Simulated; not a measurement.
# AlBW (P1): single point with PBE

Aim: the single point of AlBW with PBE.

Everything below comes from runs of the program. Logs are shortened: lines on timing, memory, paths and dates and some standing lists are left out, and cuts for length are marked.

**1. Starting point**

The typed cell holds 6 atoms: a = 7.135 Å, b = 7.135 Å, c = 3.102 Å, α = 90.00°, β = 90.00°, γ = 154.07°.

**2. Single point, PBE**

Contents of input.yaml:

```yaml
crystal:
  lattice:
    - [1.6008, -6.95295, 0.0]
    - [1.6008, 6.95295, 0.0]
    - [0.0, 0.0, 3.102]
  atoms:
    - { symbol: Al, position: [0.69730655, 0.30326303, 0.24143251] }
    - { symbol: Al, position: [0.30022332, 0.70045526, 0.75080495] }
    - { symbol: B, position: [0.54295574, 0.46963663, 0.25695196] }
    - { symbol: B, position: [0.46236735, 0.53640701, 0.75408976] }
    - { symbol: W, position: [0.07641173, 0.89569594, 0.76144357] }
    - { symbol: W, position: [0.92073531, 0.09454213, 0.23527725] }
hamiltonian:
  xc: pbe
  pseudopotentials: { kind: paw }
kpoints:
  mp_grid: { grid: [9, 9, 9] }
scf:
  occupations: { method: fermi_dirac, width: 0.05 }
basis:
  ecutwfc: "800 eV"
output:
  forces: true
  stress: true
  eigenvalues: true
  write_density: true
  write_potential: true
  elf: true
  volumetric_format: npy
```

Potentials or basis: built-in PAW.

The run is started by

```
dft run input.yaml --threads 2 --pin off --max-ram 5632MiB --backend cpu --events-out ev --progress --plain --runs-dir out
```

The program printed:

```text
Warning: RAYON_NUM_THREADS=2 ignored (pool sized by the plan → 2); use --threads N
basis.fft_grid_basis auto: the FFT boxes are laid along the combinations [[1, 1, 0], [0, 1, 0], [0, 0, 1]] of the cell's own vectors, 3.202, 7.135 and 3.102 Å long. The dense box has 30×72×30 points. Along the cell's own vectors, as sized, it would have 72×72×30, 2.40 times as many. basis.fft_grid_basis: typed keeps the cell's own vectors: state it where this run's energies or levels are differenced outside the engine with another run's, or held beside a run that keeps those vectors. Those combinations have planes normal to reciprocal vector 3, as the cell's own vectors have. Each planar average written beside output.write_density, output.write_potential has a row for each plane of the box: 30. The volumetric files lie along those combinations, not along the cell's own vectors: a cube or XSF file states them, and fields.json those of NumPy files.
Engine: dft, x86_64-unknown-linux-gnu
Pseudopotentials: kind: paw
Pseudopotential: Al, paw, valence charge 3, recommended cutoff 420 eV (normal), Al.paw
Pseudopotential: B, paw, valence charge 3, recommended cutoff 420 eV (normal), B.paw
Pseudopotential: W, paw, valence charge 14, recommended cutoff 420 eV (normal), W.paw
Functional definition: PBE
  parameter kappa = 0.804
  parameter beta = 0.06672455060314922
  exchange = pbe_x(kappa = kappa, mu = beta*pi^2/3)
  correlation = pbe_c(beta = beta)
Crystal: 6 atoms, lattice volume = 69.052 Å³
Basis set: ecut = 800 eV, 3557 PW (Γ), FFT grids on a1+a2, a2, a3, exchange–correlation on 60×144×60 points (8 copies of the dense FFT grid, shifted against one another)
Bands: 26, of which v1, the nominal top of the filled ones, is band 20 counted from 1 (19 counted from 0)
Symmetry: 1 space group operations
Space group: P1 (ITA 1), of the structure as read, at distance tolerance 4.1e-5 Å
k-points: 365 of 729 (time reversal used)
Non-local potential: Al, projectors of the file, l = 0: 2, l = 1: 2, l = 2: 1
Non-local potential: B, projectors of the file, l = 0: 2, l = 1: 2, l = 2: 1
Non-local potential: W, projectors of the file, l = 0: 3, l = 1: 2, l = 2: 2, l = 3: 1
PAW form: soft (Blöchl's): semilocal exchange-correlation on the pseudo side does not see the compensation charge
PAW one-centre angular grid: Al, 110 points (default); XC on 64 Gauss nodes
PAW one-centre angular grid: B, 110 points (default); XC on 64 Gauss nodes
PAW one-centre angular grid: W, 590 points (default); XC on 64 Gauss nodes
Initial density: superposition of atomic densities (neutral atoms: chi_scale 0, normalization atom), corrected by the library's trained network
Initial wavefunctions: pseudopotential atomic-orbital guess
Functional: x = pbe(κ = 0.804, μ = 0.2195149727645171), c = pbe(β = 0.06672455060314922)
SCF iter   1: F=—  HF=-22158.150534 eV  |F-HF|=—  |Δ(HF+E_count)|=         —  Δρ=2.61e-3  dr2=7.09e-3  ethr=1.77e-3  ⟨swp⟩=6.7  Hψ=48747  notcnv=0
preconditioner: auto → Kerker (q_TF=auto, 2.491 Å⁻¹)  [metal: Δε(μ)=0.002 eV  Ē_g=7.634 eV  σ=0.050 eV  W_gap=0.01  n_scr=18 (ndim 8)  ℏωp=21.9 eV  f_vac=0.000  D(μ)=1.25/eV (n_scr^D=4)]
SCF iter   2: F=—  HF=-22158.150187 eV  |F-HF|=—  |Δ(HF+E_count)|=   3.46e-4  Δρ=1.52e-3  dr2=3.41e-3  ethr=1.77e-5  ⟨swp⟩=1.1  Hψ=12476  notcnv=0  defer=1
SCF iter   3: F=—  HF=-22158.149891 eV  |F-HF|=—  |Δ(HF+E_count)|=   2.96e-4  Δρ=2.12e-4  dr2=3.21e-5  ethr=8.54e-6  ⟨swp⟩=2.2  Hψ=11863  notcnv=0  defer=1
SCF iter   4: F=—  HF=-22158.149891 eV  |F-HF|=—  |Δ(HF+E_count)|=   7.27e-8  Δρ=6.94e-5  dr2=4.81e-6  ethr=8.02e-8  ⟨swp⟩=2.4  Hψ=15167  notcnv=0  defer=1
SCF iter   5: F=—  HF=-22158.149890 eV  |F-HF|=—  |Δ(HF+E_count)|=   7.57e-7  Δρ=1.15e-5  dr2=2.00e-7  ethr=1.20e-8  ⟨swp⟩=2.3  Hψ=12444  notcnv=0  defer=1
SCF iter   6: F=-22158.149890 eV  HF=-22158.149890 eV  |F-HF|=2.61e-9  |Δ(HF+E_count)|=   2.62e-8  Δρ=2.19e-6  dr2=4.15e-9  ethr=2.50e-10  ⟨swp⟩=10.8  Hψ=64688  notcnv=0
SCF 1 converged in 6 iterations: F = -22158.149890 eV  dr2 = 4.15e-9
SCF converged after 6 iterations
Free energy (F): -22158.149890 eV
Harris-Foulkes:  -22158.149890 eV  (|F-HF|=2.61e-9)
Internal energy: -22158.139591 eV  (E = F + TS)
E sigma→0 (E₀):  -22158.144741 eV
Entropy (-TS):   -0.010300 eV (-1.717 meV/atom)
Fermi energy:    16.969591 eV
--- Per-component energies (eV) ---
  E_band       = -209.733560
  E_kinetic    = 1058.469182
  E_local      = -2466.117816  (includes V_loc(G=0)·N_el)
  E_nonlocal   = 43.895435
  E_hartree    = 1019.244511
  E_xc         = -683.640186
  E_vxc        = -619.807347  (∫ρ·V_xc dr)
  E_paw        = -18218.388389  (= ΣΔE_a)
  E_vpaw       = -264.662902  (= ΣTr[D̂ρ^β])
  E_aug_tail   = -0.000011  (compensation charges beyond the density's cutoff)
  E_ewald      = -2911.602317
  E_smearing   = -0.010300  (= −TS)
  E_closure    = -0.000000  (closes the sum)
  Σ components = -22158.149890   (vs F -22158.149890, Δ=0.00e0)
--- Forces (eV/Å), atoms counted from 1 ---
  atom   1  Al    -0.18162988    -0.73341008     0.32868978
  atom   2  Al     0.05039034     0.05523307    -0.19117766
  atom   3  B     -0.39505513     0.56449238     0.04633191
  atom   4  B      0.08468703    -0.73259884    -0.43679182
  atom   5  W      0.75410755    -0.17825770    -0.64885783
  atom   6  W     -0.31250246     1.02454730     0.90180734
  max |Σ_I F_I| component: 6.13e-6 eV/Å
--- Stress (GPa, compression-positive) ---
        5.640059       0.538734      -0.294816
        0.538735       7.033835       0.299145
       -0.294816       0.299145       5.063845
  P = ⅓ Tr σ = 5.9126 GPa (59.126 kbar)
--- Band table (eV; the first three rows and the last of 365) ---
  k-point 0: bands = ["-57.3198", "-57.2754", "-21.7844", "-21.6496", "-21.5755", "-21.5658", "-21.4557", "-21.3856", "3.0747", "6.6660", "7.1424", "12.0051", "12.1545", "12.3643", "12.5203", "12.8448", "13.8525", "16.3252", "16.9735", "17.2153", "17.9539", "18.1134", "18.8757", "19.1764", "20.2992", "20.3780"]
  k-point 1: bands = ["-57.3178", "-57.2746", "-21.7781", "-21.6441", "-21.6088", "-21.5734", "-21.4851", "-21.3843", "3.2716", "6.9079", "7.2835", "11.1133", "12.1345", "12.3210", "12.8715", "13.3494", "13.8726", "15.6970", "16.5703", "17.0374", "17.1740", "17.7189", "19.3031", "19.9717", "20.2176", "20.7387"]
  k-point 2: bands = ["-57.3127", "-57.2724", "-21.7754", "-21.7053", "-21.6296", "-21.5686", "-21.5462", "-21.3916", "3.8349", "7.5763", "7.7108", "9.7705", "12.2935", "12.3825", "13.0206", "13.0850", "14.1777", "14.4521", "16.2444", "16.5039", "17.0608", "17.2135", "19.1360", "19.7548", "20.0635", "20.4098"]
  k-point 364: bands = ["-57.3116", "-57.2685", "-21.8284", "-21.7539", "-21.7435", "-21.5886", "-21.4681", "-21.3689", "4.7091", "7.4831", "8.8741", "10.1495", "11.1634", "11.2822", "12.2181", "13.2369", "14.5061", "14.8540", "15.1930", "15.5320", "17.5114", "18.1881", "18.7816", "19.3062", "20.1431", "21.0969"]
```

rho_z.tsv:

```text
# z_ang	rho[e/angstrom^3]
# format = dft-planar-average/11
# lattice	1.600800000	-6.952950000	0.000000000
# lattice	1.600800000	6.952950000	0.000000000
# lattice	0.000000000	0.000000000	3.102000000
# sites	6
# site	13	1.601711784	-2.739764892	0.748923646
# site	13	1.601886271	2.782792667	2.328996955
# site	5	1.620957866	-0.509784106	0.797064980
# site	5	1.598837995	0.514794054	2.339186436
# site	74	1.556149958	5.696442148	2.361997954
# site	74	1.625256126	-5.744479871	0.729830029
0.000000	4.860013e-1
0.103400	5.018100e-1
0.206800	5.418819e-1
0.310200	5.917452e-1
0.413600	6.352575e-1
0.517000	6.627863e-1
[... 22 lines left out ...]
2.895200	5.395645e-1
2.998600	5.003402e-1
```

Wall time 2.1 min (2 threads of Intel Xeon Platinum 8259CL at 2.50GHz (Skylake/Cascade Lake), shared host); peak memory 1.5 GiB.

Results:

```
Free energy            : -22158.1499 eV
Pressure               : 5.9 GPa
Largest force          : 1.400 eV/Å
Band gap on the k mesh : none (metal or under the smearing width)
```

Forces on the atoms (eV/Å):
```
Al  -0.182 -0.733  0.329
Al   0.050  0.055 -0.191
B   -0.395  0.564  0.046
B    0.085 -0.733 -0.437
W    0.754 -0.178 -0.649
W   -0.313  1.025  0.902
```

Stress tensor (GPa, compression positive):
```
 5.64  0.54 -0.29
 0.54  7.03  0.30
-0.29  0.30  5.06
```

Levels at points of the mesh, in eV from the Fermi level:
```tsv
k point	band 17	band 18	band 19	band 20	band 21	band 22	band 23	band 24
(0.00, 0.00, 0.00)	-3.12	-0.64	0.00	0.25	0.98	1.14	1.91	2.21
```

Caveat: forces of over 1 eV/Å show positions far from the minimum, so gaps and moduli don't describe the material at rest. Spin-orbit coupling is left out, which matters for the levels of W.
